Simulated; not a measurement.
# Hf3Te2: F on a Te site, part 2 of 3

What does F on a Te site do to the electrons of Hf3Te2 (I4/mmm host)? The defect is relaxed in a supercell and its densities are compared with the perfect crystal's.

DFT PBE, scalar-relativistic, plane waves, PAW. Earlier steps stand in the parts before.

## 3. Relaxing the defect cell

Atoms within 3.2 Å of the site are nudged at random by about 0.03 Å, and the nearest get small starting moments, so that symmetry and spin can break.

input.yaml, as its differences from that of step 2:

```diff
@@ -6,3 +6,3 @@
   atoms:
-    - { symbol: Hf, position: [0.848734, 0.289873, 0.105063] }
+    - { symbol: Hf, position: [0.8446601606, 0.2906281839, 0.1081819515], spin: 0.5 }
     - { symbol: Hf, position: [0.682068, 0.956539, 0.771731] }
@@ -10,3 +10,3 @@
     - { symbol: Hf, position: [0.848734, 0.789873, 0.605063] }
-    - { symbol: Hf, position: [0.682068, 0.456539, 0.271731] }
+    - { symbol: Hf, position: [0.6830962101, 0.4538242454, 0.2711136568], spin: 0.5 }
     - { symbol: Hf, position: [0.348734, 0.289873, 0.105063] }
@@ -15,4 +15,4 @@
     - { symbol: Hf, position: [0.348734, 0.789873, 0.605063] }
-    - { symbol: Hf, position: [0.015401, 0.623206, 0.438397] }
-    - { symbol: Hf, position: [0.182068, 0.456539, 0.271731] }
+    - { symbol: Hf, position: [0.0137219246, 0.6222313798, 0.4398875786], spin: 0.5 }
+    - { symbol: Hf, position: [0.1856467832, 0.4568664408, 0.2723381013], spin: 0.5 }
     - { symbol: Hf, position: [0.015401, 0.123206, 0.938397] }
@@ -33,3 +33,3 @@
     - { symbol: Hf, position: [0.583333, 0.166667, 0.166666] }
-    - { symbol: Hf, position: [0.916667, 0.333333, 0.333334] }
+    - { symbol: Hf, position: [0.9155597026, 0.3361768947, 0.3366575598] }
     - { symbol: Hf, position: [0.75, 0.0, 0.0] }
@@ -42,3 +42,3 @@
     - { symbol: Hf, position: [0.083333, 0.666667, 0.666666] }
-    - { symbol: Te, position: [0.943747, 0.549977, 0.225011] }
+    - { symbol: F, position: [0.9395478686, 0.5463116318, 0.2253014922], spin: 0.5 }
     - { symbol: Te, position: [0.777081, 0.216643, 0.891679] }
@@ -66,2 +66,4 @@
     - { symbol: Te, position: [0.056253, 0.450023, 0.774989] }
+magnetization:
+  spin_polarized: true
 basis:
@@ -79,5 +81,10 @@
   stress: false
-  eigenvalues: true
+  eigenvalues: false
   bader: false
-  write_density: true
+  write_density: false
   volumetric_format: npy
+  populations: true
+relax:
+  adjacent_minimum: "off"
+  max_steps: 30
+  f_tol: 0.05
```

Command:

```bash
> dft run input.yaml --threads 8 --pin off --max-ram 16384MiB --backend cpu --events-out ev --progress --plain --runs-dir out
```

Output:

```text
settings of this run that can trade accuracy for cost: output.eigenvalues: false. Do not mix this run's numbers with those of runs without the same settings; the input reference describes each key
Warning: RAYON_NUM_THREADS=8 ignored (pool sized by the plan → 8); use --threads N
Engine: dft, aarch64-unknown-linux-gnu
Pseudopotentials: kind: paw
Pseudopotential: Hf, paw, valence charge 26, recommended cutoff 420 eV (normal), Hf.paw
Pseudopotential: F, paw, valence charge 7, recommended cutoff 420 eV (normal), F.paw
Pseudopotential: Te, paw, valence charge 16, recommended cutoff 420 eV (normal), Te.paw
Functional definition: PBE
  parameter kappa = 0.804
  parameter beta = 0.06672455060314922
  exchange = pbe_x(kappa = kappa, mu = beta*pi^2/3)
  correlation = pbe_c(beta = beta)
Crystal: 60 atoms, lattice volume = 1523.848 Å³
Basis set: ecut = 420 eV, 29829 PW (Γ), exchange–correlation on 144×150×192 points (8 copies of the dense FFT grid, shifted against one another)
Bands: 789, of which v1, the nominal top of the filled ones, is band 656 counted from 1 (655 counted from 0)
Symmetry: 1 space group operations
Space group: P1 (ITA 1), of the structure as read, at distance tolerance 1.2e-4 Å
Magnetic group: BNS 1.1 (UNI 1), of the structure as read, at distance tolerance 1.2e-4 Å
k-points: 1
Non-local potential: Hf, projectors of the file, l = 0: 3, l = 1: 2, l = 2: 2, l = 3: 3
Non-local potential: F, projectors of the file, l = 0: 2, l = 1: 2, l = 2: 1
Non-local potential: Te, projectors of the file, l = 0: 2, l = 1: 2, l = 2: 2, l = 3: 2
PAW form: soft (Blöchl's): semilocal exchange-correlation on the pseudo side does not see the compensation charge
PAW one-centre angular grid: Hf, 590 points (default); XC on 64 Gauss nodes
PAW one-centre angular grid: F, 110 points (default); XC on 64 Gauss nodes
PAW one-centre angular grid: Te, 590 points (default); XC on 64 Gauss nodes
Initial density: superposition of atomic densities (chi_scale 0.1, normalization cell, long waves kept (reshape's long-wave potential 0.98 eV rms))
Starting moments: Σ|m| = 2.5 μB on 5 of 60 sites
Initial wavefunctions: pseudopotential atomic-orbital guess
Functional: x = pbe(κ = 0.804, μ = 0.2195149727645171), c = pbe(β = 0.06672455060314922)
SCF iter   1: F=—  HF=-727540.600903 eV  |F-HF|=—  |Δ(HF+E_count)|=         —  Δρ=8.44e-2 (↑8.44e-2 ↓7.72e-2)  dr2=2.73e3  dr2_m=3.76e-1  M=0.449 μB ∫|m|=1.129 μB  β_m=0.30  ethr=3.10e-3  ⟨swp⟩=6.0  Hψ=5083  notcnv=0  defer=132
Mixer restart at iter 1: flushing history
preconditioner: auto → Resta (q_TF=auto, 2.661 Å⁻¹)  ε∞=3.5  [insulator: Δε(μ)=0.075 eV  Ē_g=20.986 eV  σ=0.050 eV  W_gap=0.54  n_scr=484 (ndim 8)  ℏωp=33.5 eV  f_vac=0.052  D(μ)=34.99/eV (n_scr^D=222)  ε∞_Penn≈3.5]
spin=Collinear: Resta preconditioning applied to the charge; magnetization (m = ρ↑ − ρ↓) channel mixes plain (no charge-response kernel on spin).
SCF iter   2: F=—  HF=-727350.837373 eV  |F-HF|=—  |Δ(HF+E_count)|=    1.90e2  Δρ=2.23e-2 (↑2.23e-2 ↓2.19e-2)  dr2=2.02e2  dr2_m=2.39e-1  M=1.292 μB ∫|m|=1.847 μB  β_m=0.29  ethr=3.10e-3  ⟨swp⟩=9.5  Hψ=9040  notcnv=0  defer=249
preconditioner: auto → Kerker (q_TF=auto, 2.661 Å⁻¹)  [metal: Δε(μ)=0.046 eV  Ē_g=12.073 eV  σ=0.050 eV  W_gap=0.48  n_scr=484 (ndim 8)  ℏωp=26.8 eV  f_vac=0.047  D(μ)=43.50/eV (n_scr^D=286)]
spin=Collinear: Kerker preconditioning applied to the charge; magnetization (m = ρ↑ − ρ↓) channel mixes plain (no charge-response kernel on spin).
SCF iter   3: F=—  HF=-727350.588430 eV  |F-HF|=—  |Δ(HF+E_count)|=   2.49e-1  Δρ=1.54e-2 (↑1.38e-2 ↓1.54e-2)  dr2=7.79e1  dr2_m=8.65e-2  M=0.758 μB ∫|m|=1.385 μB  β_m=0.54  ethr=3.10e-3  ⟨swp⟩=9.0  Hψ=3584  notcnv=0  defer=249
SCF iter   4: F=—  HF=-727352.064468 eV  |F-HF|=—  |Δ(HF+E_count)|=    1.48e0  Δρ=6.32e-3 (↑6.32e-3 ↓5.81e-3)  dr2=1.95e1  dr2_m=1.48e-2  M=1.009 μB ∫|m|=1.259 μB  β_m=0.55  ethr=3.10e-3  ⟨swp⟩=7.0  Hψ=2771  notcnv=0  defer=248
SCF iter   5: F=—  HF=-727349.938212 eV  |F-HF|=—  |Δ(HF+E_count)|=    2.13e0  Δρ=5.56e-3 (↑5.56e-3 ↓5.38e-3)  dr2=3.68e0  dr2_m=2.86e-2  M=1.062 μB ∫|m|=1.294 μB  β_m=0.65  ethr=1.49e-3  ⟨swp⟩=5.0  Hψ=2658  notcnv=0  defer=248
SCF iter   6: F=—  HF=-727350.458601 eV  |F-HF|=—  |Δ(HF+E_count)|=   5.20e-1  Δρ=2.05e-3 (↑2.05e-3 ↓1.70e-3)  dr2=1.27e0  dr2_m=3.98e-3  M=1.023 μB ∫|m|=1.220 μB  β_m=0.61  ethr=2.81e-4  ⟨swp⟩=6.0  Hψ=2656  notcnv=0  defer=248
SCF iter   7: F=—  HF=-727350.375844 eV  |F-HF|=—  |Δ(HF+E_count)|=         —  Δρ=1.15e-3 (↑1.09e-3 ↓1.15e-3)  dr2=3.06e-1  dr2_m=1.32e-3  M=1.116 μB ∫|m|=1.294 μB  β_m=0.61  ethr=9.72e-5  ⟨swp⟩=2.0  Hψ=2587  notcnv=0  defer=248
SCF iter   8: F=—  HF=-727350.362063 eV  |F-HF|=—  |Δ(HF+E_count)|=   1.38e-2  Δρ=7.80e-4 (↑7.04e-4 ↓7.80e-4)  dr2=1.75e-1  dr2_m=4.36e-4  M=1.154 μB ∫|m|=1.329 μB  β_m=0.80  ethr=2.33e-5  ⟨swp⟩=2.0  Hψ=2272  notcnv=0  defer=248
SCF iter   9: F=—  HF=-727350.370483 eV  |F-HF|=—  |Δ(HF+E_count)|=   8.42e-3  Δρ=4.72e-4 (↑4.64e-4 ↓4.72e-4)  dr2=5.84e-2  dr2_m=1.20e-4  M=1.162 μB ∫|m|=1.366 μB  β_m=0.67  ethr=1.33e-5  ⟨swp⟩=2.0  Hψ=2908  notcnv=0  defer=248
SCF iter  10: F=—  HF=-727350.362598 eV  |F-HF|=—  |Δ(HF+E_count)|=   7.89e-3  Δρ=3.20e-4 (↑3.20e-4 ↓2.75e-4)  dr2=2.71e-2  dr2_m=1.19e-4  M=1.202 μB ∫|m|=1.429 μB  β_m=0.83  ethr=4.46e-6  ⟨swp⟩=2.0  Hψ=2882  notcnv=0  defer=248
SCF iter  11: F=—  HF=-727350.360714 eV  |F-HF|=—  |Δ(HF+E_count)|=   1.88e-3  Δρ=2.39e-4 (↑1.90e-4 ↓2.39e-4)  dr2=5.84e-3  dr2_m=8.20e-5  M=1.169 μB ∫|m|=1.470 μB  β_m=0.75  ethr=2.07e-6  ⟨swp⟩=3.5  Hψ=2846  notcnv=0  defer=248
SCF iter  12: F=—  HF=-727350.360806 eV  |F-HF|=—  |Δ(HF+E_count)|=   9.13e-5  Δρ=1.69e-4 (↑1.69e-4 ↓1.31e-4)  dr2=2.95e-3  dr2_m=1.10e-4  M=1.142 μB ∫|m|=1.514 μB  β_m=0.83  ethr=4.45e-7  ⟨swp⟩=3.0  Hψ=2931  notcnv=0  defer=248
SCF iter  13: F=—  HF=-727350.361663 eV  |F-HF|=—  |Δ(HF+E_count)|=   8.57e-4  Δρ=1.42e-4 (↑9.83e-5 ↓1.42e-4)  dr2=9.51e-4  dr2_m=1.42e-4  M=1.082 μB ∫|m|=1.554 μB  β_m=0.86  ethr=2.25e-7  ⟨swp⟩=2.0  Hψ=2881  notcnv=0  defer=248
SCF iter  14: F=—  HF=-727350.362331 eV  |F-HF|=—  |Δ(HF+E_count)|=   6.68e-4  Δρ=1.60e-4 (↑1.60e-4 ↓1.12e-4)  dr2=5.10e-4  dr2_m=2.24e-4  M=0.995 μB ∫|m|=1.657 μB  β_m=0.86  ethr=7.25e-8  ⟨swp⟩=4.0  Hψ=3081  notcnv=0  defer=248
SCF iter  15: F=—  HF=-727350.364291 eV  |F-HF|=—  |Δ(HF+E_count)|=   1.96e-3  Δρ=1.99e-4 (↑1.62e-4 ↓1.99e-4)  dr2=3.19e-4  dr2_m=4.25e-4  M=0.800 μB ∫|m|=1.919 μB  β_m=0.96  ethr=3.89e-8  ⟨swp⟩=4.5  Hψ=3342  notcnv=0  defer=248
SCF iter  16: F=—  HF=-727350.365613 eV  |F-HF|=—  |Δ(HF+E_count)|=   1.32e-3  Δρ=2.12e-4 (↑1.88e-4 ↓2.12e-4)  dr2=2.43e-4  dr2_m=5.21e-4  M=0.683 μB ∫|m|=2.088 μB  β_m=0.31  ethr=2.43e-8  ⟨swp⟩=4.5  Hψ=3331  notcnv=0  defer=248
SCF iter  17: F=-727350.368773 eV  HF=-727350.368044 eV  |F-HF|=7.29e-4  |Δ(HF+E_count)|=   2.43e-3  Δρ=2.38e-4 (↑1.71e-4 ↓2.38e-4)  dr2=3.70e-4  dr2_m=5.72e-4  M=0.524 μB ∫|m|=2.352 μB  β_m=0.50  ethr=1.85e-8  ⟨swp⟩=5.0  Hψ=3189  notcnv=0  defer=248
SCF iter  18: F=-727350.371524 eV  HF=-727350.372364 eV  |F-HF|=8.40e-4  |Δ(HF+E_count)|=   4.32e-3  Δρ=2.23e-4 (↑9.56e-5 ↓2.23e-4)  dr2=1.63e-3  dr2_m=2.76e-4  M=0.300 μB ∫|m|=2.845 μB  β_m=0.99  ethr=1.85e-8  ⟨swp⟩=5.5  Hψ=3859  notcnv=0  defer=248
SCF iter  19: F=-727350.372084 eV  HF=-727350.371992 eV  |F-HF|=9.20e-5  |Δ(HF+E_count)|=   3.71e-4  Δρ=1.87e-4 (↑1.87e-4 ↓1.23e-4)  dr2=3.11e-4  dr2_m=3.07e-4  M=0.385 μB ∫|m|=2.833 μB  β_m=0.58  ethr=1.85e-8  ⟨swp⟩=3.5  Hψ=3138  notcnv=0  defer=248
SCF iter  20: F=-727350.374174 eV  HF=-727350.374129 eV  |F-HF|=4.49e-5  |Δ(HF+E_count)|=   2.14e-3  Δρ=6.57e-5 (↑6.57e-5 ↓6.07e-5)  dr2=8.36e-5  dr2_m=5.00e-5  M=0.258 μB ∫|m|=3.302 μB  β_m=0.86  ethr=1.85e-8  ⟨swp⟩=5.5  Hψ=3560  notcnv=0  defer=248
SCF iter  21: F=-727350.374441 eV  HF=-727350.374486 eV  |F-HF|=4.47e-5  |Δ(HF+E_count)|=   3.56e-4  Δρ=6.29e-5 (↑6.29e-5 ↓6.01e-5)  dr2=8.76e-5  dr2_m=4.47e-5  M=0.253 μB ∫|m|=3.559 μB  β_m=0.80  ethr=6.37e-9  ⟨swp⟩=5.5  Hψ=3671  notcnv=0  defer=248
SCF iter  22: F=-727350.374483 eV  HF=-727350.374543 eV  |F-HF|=6.03e-5  |Δ(HF+E_count)|=   5.73e-5  Δρ=5.53e-5 (↑5.53e-5 ↓5.03e-5)  dr2=1.11e-4  dr2_m=3.14e-5  M=0.259 μB ∫|m|=3.605 μB  β_m=0.80  ethr=6.37e-9  ⟨swp⟩=3.0  Hψ=3122  notcnv=0  defer=248
SCF iter  23: F=-727350.374314 eV  HF=-727350.374205 eV  |F-HF|=1.09e-4  |Δ(HF+E_count)|=   3.38e-4  Δρ=9.04e-5 (↑9.04e-5 ↓6.46e-5)  dr2=4.48e-5  dr2_m=8.12e-5  M=0.353 μB ∫|m|=3.397 μB  β_m=0.80  ethr=6.37e-9  ⟨swp⟩=5.5  Hψ=3854  notcnv=0  defer=248  recentre
SCF iter  24: F=-727350.374663 eV  HF=-727350.374675 eV  |F-HF|=1.19e-5  |Δ(HF+E_count)|=   4.70e-4  Δρ=1.62e-5 (↑1.11e-5 ↓1.62e-5)  dr2=1.54e-5  dr2_m=1.53e-6  M=0.311 μB ∫|m|=3.657 μB  β_m=0.85  ethr=3.42e-9  ⟨swp⟩=5.5  Hψ=3990  notcnv=0  defer=248
SCF iter  25: F=-727350.374676 eV  HF=-727350.374686 eV  |F-HF|=1.02e-5  |Δ(HF+E_count)|=   1.05e-5  Δρ=8.94e-6 (↑7.69e-6 ↓8.94e-6)  dr2=8.69e-6  dr2_m=4.07e-7  M=0.315 μB ∫|m|=3.696 μB  ethr=1.17e-9  ⟨swp⟩=2.0  Hψ=4915  notcnv=0
at 2 of the mixer's solves, the last at iteration 17, it left a direction of its history that read negative out of its fit and stepped the other way along it
SCF 1 converged in 25 iterations: F = -727350.374676 eV  dr2 = 8.69e-6
relax step   1: F+E_penalty+E_count = -727350.37467554 eV  Δ(F+E_penalty+E_count) = +0.000e0 eV  max|allowed force component| = 1.621e0 eV/Å  Δτ_max = 0.0000 Å  (25 SCF iters, dr2 threshold 6.25e-5 eV, accepted)
[... from here on, the SCF cycles and remarks between the steps are left out, and one step in 2 is shown ...]
relax step   2: F+E_penalty+E_count = -727350.95331079 eV  Δ(F+E_penalty+E_count) = -5.786e-1 eV  max|allowed force component| = 1.395e0 eV/Å  Δτ_max = 0.1968 Å  (14 SCF iters, dr2 threshold 1.00e-4 eV, accepted)
relax step   4: F+E_penalty+E_count = -727351.39899566 eV  Δ(F+E_penalty+E_count) = -1.820e-1 eV  max|allowed force component| = 4.860e-1 eV/Å  Δτ_max = 0.2000 Å  (14 SCF iters, dr2 threshold 1.00e-4 eV, accepted)
relax step   6: F+E_penalty+E_count = -727351.50678147 eV  Δ(F+E_penalty+E_count) = -2.118e-2 eV  max|allowed force component| = 1.502e-1 eV/Å  Δτ_max = 0.0421 Å  (24 SCF iters, accepted)
relax step   8: F+E_penalty+E_count = -727351.53989051 eV  Δ(F+E_penalty+E_count) = -3.249e-2 eV  max|allowed force component| = 1.063e-1 eV/Å  Δτ_max = 0.0625 Å  (12 SCF iters, dr2 threshold 6.00e-5 eV, accepted)
relax step  10: F+E_penalty+E_count = -727351.55272199 eV  Δ(F+E_penalty+E_count) = +1.321e-3 eV  max|allowed force component| = 1.951e-1 eV/Å  Δτ_max = 0.1029 Å  (25 SCF iters, rejected (line search))
relax step  12: F+E_penalty+E_count = -727351.57226934 eV  Δ(F+E_penalty+E_count) = -5.075e-3 eV  max|allowed force component| = 1.461e-1 eV/Å  Δτ_max = 0.0981 Å  (27 SCF iters, accepted)
relax step  14: F+E_penalty+E_count = -727351.62805141 eV  Δ(F+E_penalty+E_count) = -3.886e-2 eV  max|allowed force component| = 1.594e-1 eV/Å  Δτ_max = 0.0467 Å  (13 SCF iters, dr2 threshold 5.33e-5 eV, accepted)
relax step  16: F+E_penalty+E_count = -727351.64182581 eV  Δ(F+E_penalty+E_count) = -1.377e-2 eV  max|allowed force component| = 1.957e-1 eV/Å  Δτ_max = 0.0591 Å  (25 SCF iters, accepted)
relax step  17: F+E_penalty+E_count = -727351.63114939 eV  Δ(F+E_penalty+E_count) = +1.068e-2 eV  max|allowed force component| = 2.049e-1 eV/Å  Δτ_max = 0.1000 Å  (14 SCF iters, dr2 threshold 1.82e-5 eV, rejected (line search))
[... 2 lines left out ...]
spin=Collinear: Resta preconditioning applied to the charge; magnetization (m = ρ↑ − ρ↓) channel mixes plain (no charge-response kernel on spin).
[... 6 lines left out ...]
Step cancelled. What follows is not a result of the run: it is the report of the last solve that finished, which converged after 14 SCF iterations.
Magnetization: -0.0015 μB (655.4992 up, 655.5008 down)
Absolute magnetization: 0.0020 μB (∫|ρ↑−ρ↓|, with the PAW one-centre terms)
Spin contamination: 0.0000 ħ² per cell (⟨S²⟩ above its minimum at these occupations)
Per-site moments (μB) at R_I (Å): [(-4.6017070730708e-5, 0.9933389374225182), (-2.312528553100904e-5, 1.2011994237090482), (-5.152038233572044e-5, 1.2029440252622288), (-1.3451311038918987e-5, 1.2152494089994879), (-6.724804540113464e-6, 0.9188788118959592), (-6.449929472064313e-6, 1.197862871822433), (-1.088077091113411e-6, 1.2128796607034584), (-3.6931526603292496e-5, 1.219217934025557), (-1.3678220345819133e-5, 1.2017865835096706), (-3.518809090746389e-5, 1.1709626814932526), (-9.876344152437388e-5, 1.205282486617383), (-1.2504894267837908e-5, 1.1989597536571743), (-1.6360731022704444e-6, 1.2013169129642187), (-1.8973183005086226e-5, 1.2144759201108568), (-2.844331799941482e-5, 1.2018431413291617), (-4.4016515001270396e-5, 1.2068923120288075), (-4.449979853616369e-5, 1.2135879418865823), (-6.615858622033695e-6, 1.2168336407428952), (-1.9577269772679628e-5, 1.2013380448200892), (-4.3311922281761866e-5, 1.1958230374197079), (-1.6117104848779166e-5, 1.21076936713125), (-8.094900278895213e-5, 1.2152602962025536), (-2.3623003547686525e-5, 1.2027153709165193), (-1.41642319193915e-5, 1.2218892368676957), (-6.458877649712064e-6, 1.240603481361742), (-1.2731317992076742e-5, 1.2557203653171622), (1.4344199001624482e-5, 1.2542216882904553), (-3.356971459287558e-5, 0.982360625426622), (-1.989855961250041e-5, 1.2577439881383645), (-3.204629561809191e-5, 1.251764636383072), (-3.609030314887081e-5, 1.2432049951895794), (6.568608094534411e-6, 1.2558849284911988), (-1.633554778319538e-5, 1.2489132462711412), (5.692880732163784e-6, 1.2587681234296153), (-6.279644680925405e-6, 1.2583448292014596), (4.354673203144877e-6, 1.250684163285328), (-6.150235212858632e-6, 0.9188788118959592), (5.097598356997874e-7, 1.1989597536571743), (-5.45416618340318e-7, 1.2026392537948987), (-1.656141225747505e-6, 1.2104500536120901), (2.3020588068710998e-7, 1.197862871822433), (9.454348720357731e-7, 1.1890462222776486), (2.423733277627095e-7, 1.2067592933951292), (5.575298291151087e-7, 1.2033451148456402), (-3.1467674895519387e-6, 1.2017865835096706), (2.4196129281864867e-7, 1.2011994237090482), (2.3301382842375274e-6, 1.2031674345477994), (-2.9980114334496787e-7, 1.205463957982734), (4.024857789074943e-7, 1.2053815063615412), (1.372650661210404e-6, 1.2018431413291617), (2.8445562550255334e-7, 1.2027153709165193), (-1.3489104138737961e-6, 1.2040119721017415), (1.0241471461183267e-6, 1.2013380448200892), (-1.8404412848509126e-6, 1.1958230374197079), (1.6709775943160443e-6, 1.20095698734887), (-2.018290417362411e-7, 1.2011852289778067), (-1.0910979546503343e-6, 1.2074547547304395), (-1.0185043984590408e-6, 1.2013169129642187), (1.0660425762329282e-6, 1.2031293621018389), (4.846858245643139e-7, 1.2066141843499754)]
Free energy (F): -727351.631149 eV
Harris-Foulkes:  -727351.631163 eV  (|F-HF|=1.38e-5)
Internal energy: -727351.592458 eV  (E = F + TS)
E sigma→0 (E₀):  -727351.611804 eV
Entropy (-TS):   -0.038691 eV (-0.645 meV/atom)
Fermi energy:    15.234973 eV
--- Per-component energies (eV) ---
  E_band       = -6823.357810
  E_kinetic    = 19624.581811
  E_local      = -294167.417381  (includes V_loc(G=0)·N_el)
  E_nonlocal   = -51862.149180
  E_hartree    = 144612.140499
  E_xc         = -13746.907389
  E_vxc        = -12092.876017  (∫ρ·V_xc dr)
  E_paw        = -356815.890092  (= ΣΔE_a)
  E_vpaw       = 42450.219444  (= ΣTr[D̂ρ^β])
  E_aug_tail   = -0.002151  (compensation charges beyond the density's cutoff)
  E_ewald      = -174995.948574
  E_smearing   = -0.038691  (= −TS)
  E_closure    = 0.000000  (closes the sum)
  Σ components = -727351.631149   (vs F -727351.631149, Δ=0.00e0)
--- Forces (eV/Å), atoms counted from 1 ---
  atom   1  Hf    -0.03095624     0.02784304     0.04167703
  atom   2  Hf    -0.05975464    -0.00339795     0.00321236
  atom   3  Hf     0.04184661    -0.06129462     0.01416743
  atom   4  Hf    -0.03834050     0.02701468    -0.00811334
  atom   5  Hf     0.05597402     0.04742490     0.04338663
  atom   6  Hf    -0.01168724     0.02632466     0.01706411
  atom   7  Hf     0.00611268    -0.03979895    -0.01456557
  atom   8  Hf     0.06322735     0.00094049     0.02712829
  atom   9  Hf     0.03098796     0.00596887     0.02663609
  atom  10  Hf    -0.00648388    -0.00015409     0.00401837
  atom  11  Hf    -0.02298974     0.01250138     0.07389115
  atom  12  Hf     0.02826071     0.00825916     0.01994034
  atom  13  Hf     0.03684737    -0.00267832    -0.03585003
  atom  14  Hf     0.00254611     0.05153900    -0.02367600
  atom  15  Hf     0.03021230     0.02055080    -0.02469660
  atom  16  Hf    -0.01264402    -0.03680126     0.01529404
  atom  17  Hf     0.03096770     0.04620032    -0.02261891
  atom  18  Hf     0.05447926    -0.01866929    -0.05349146
  atom  19  Hf    -0.05677199    -0.01590335    -0.00507656
  atom  20  Hf     0.01948300     0.01102747    -0.04333717
  atom  21  Hf    -0.09062161    -0.00424863     0.01751577
  atom  22  Hf    -0.00878424     0.00991060    -0.02529239
  atom  23  Hf     0.01730765     0.00920303    -0.00965710
  atom  24  Hf    -0.04035138    -0.02532032    -0.02072445
  atom  25  Hf     0.01668851     0.06909216     0.00519624
  atom  26  Hf     0.13932329    -0.11486795     0.00956123
  atom  27  Hf    -0.14334539    -0.01315037    -0.03269526
  atom  28  Hf     0.03728943     0.08273149    -0.01163707
  atom  29  Hf     0.07151880    -0.17009597     0.01088333
  atom  30  Hf     0.17982782     0.09661310     0.01519506
  atom  31  Hf    -0.19595192     0.02883295     0.00772808
  atom  32  Hf    -0.16151260    -0.00409315     0.01862007
  atom  33  Hf     0.18180610     0.04024927    -0.03649302
  atom  34  Hf    -0.03986517     0.04846335     0.02319239
  atom  35  Hf    -0.20490602    -0.02262043     0.02182332
  atom  36  Hf     0.07501180    -0.06648437    -0.01013957
  atom  37  F     -0.08503434    -0.05952282    -0.07636527
  atom  38  Te    -0.01284455    -0.00367392    -0.00023536
  atom  39  Te    -0.01753309    -0.00624703     0.00136606
  atom  40  Te    -0.01981516     0.00371980    -0.00372704
  atom  41  Te     0.02448579     0.02694626    -0.02207597
  atom  42  Te     0.04666469     0.00957507     0.00918557
  atom  43  Te    -0.01714174    -0.02422136     0.01474307
  atom  44  Te    -0.02151031    -0.00499459    -0.01192519
  atom  45  Te     0.01238547    -0.00019874    -0.00476451
  atom  46  Te     0.00339193     0.01229972     0.00621725
  atom  47  Te    -0.00573751     0.01109278    -0.00166518
  atom  48  Te     0.05693386    -0.01001425    -0.00435871
  atom  49  Te     0.00399463     0.00664915     0.01687761
  atom  50  Te     0.00172236     0.00391804     0.00294899
  atom  51  Te    -0.00411885    -0.01505431     0.02104565
  atom  52  Te    -0.01024423     0.00188756     0.00412573
  atom  53  Te    -0.00261627    -0.01574387    -0.01984804
  atom  54  Te     0.00919422     0.00331269    -0.00468702
  atom  55  Te    -0.00312242    -0.00038163     0.00865775
  atom  56  Te    -0.00257299    -0.00166985    -0.00273365
  atom  57  Te     0.01737811     0.02762192     0.02615468
  atom  58  Te     0.02134790    -0.00842212     0.01053446
  atom  59  Te    -0.00704712    -0.01665476    -0.00050533
  atom  60  Te     0.01926249    -0.00895136    -0.00552213
  max |Σ_I F_I| component: 2.38e-3 eV/Å
End of that report.
Error: SIGTERM received: cancelled by the caller after 7 completed SCF iterations
```

Run time: 44 min. Hardware: 8 threads of Arm Neoverse V2, shared host.

| step | energy from step 1 (eV) | largest force component (eV/Å) |
| --- | --- | --- |
| 1 | 0.000 | 1.621 |
| 2 | -0.579 | 1.395 |
| 3 | -0.842 | 1.017 |
| 4 | -1.024 | 0.486 |
| 5 | -1.111 | 0.142 |
| 6 | -1.132 | 0.150 |
| 7 | -1.133 | 0.245 |
| 8 | -1.165 | 0.106 |
| 9 | -1.179 | 0.100 |
| 10 | -1.178 | 0.195 |
| 11 | -1.193 | 0.060 |
| 12 | -1.198 | 0.146 |
| 13 | -1.215 | 0.231 |
| 14 | -1.253 | 0.159 |
| 15 | -1.249 | 0.327 |
| 16 | -1.267 | 0.196 |
| 17 | -1.256 | 0.205 |


(Continued in part 3 of 3.)
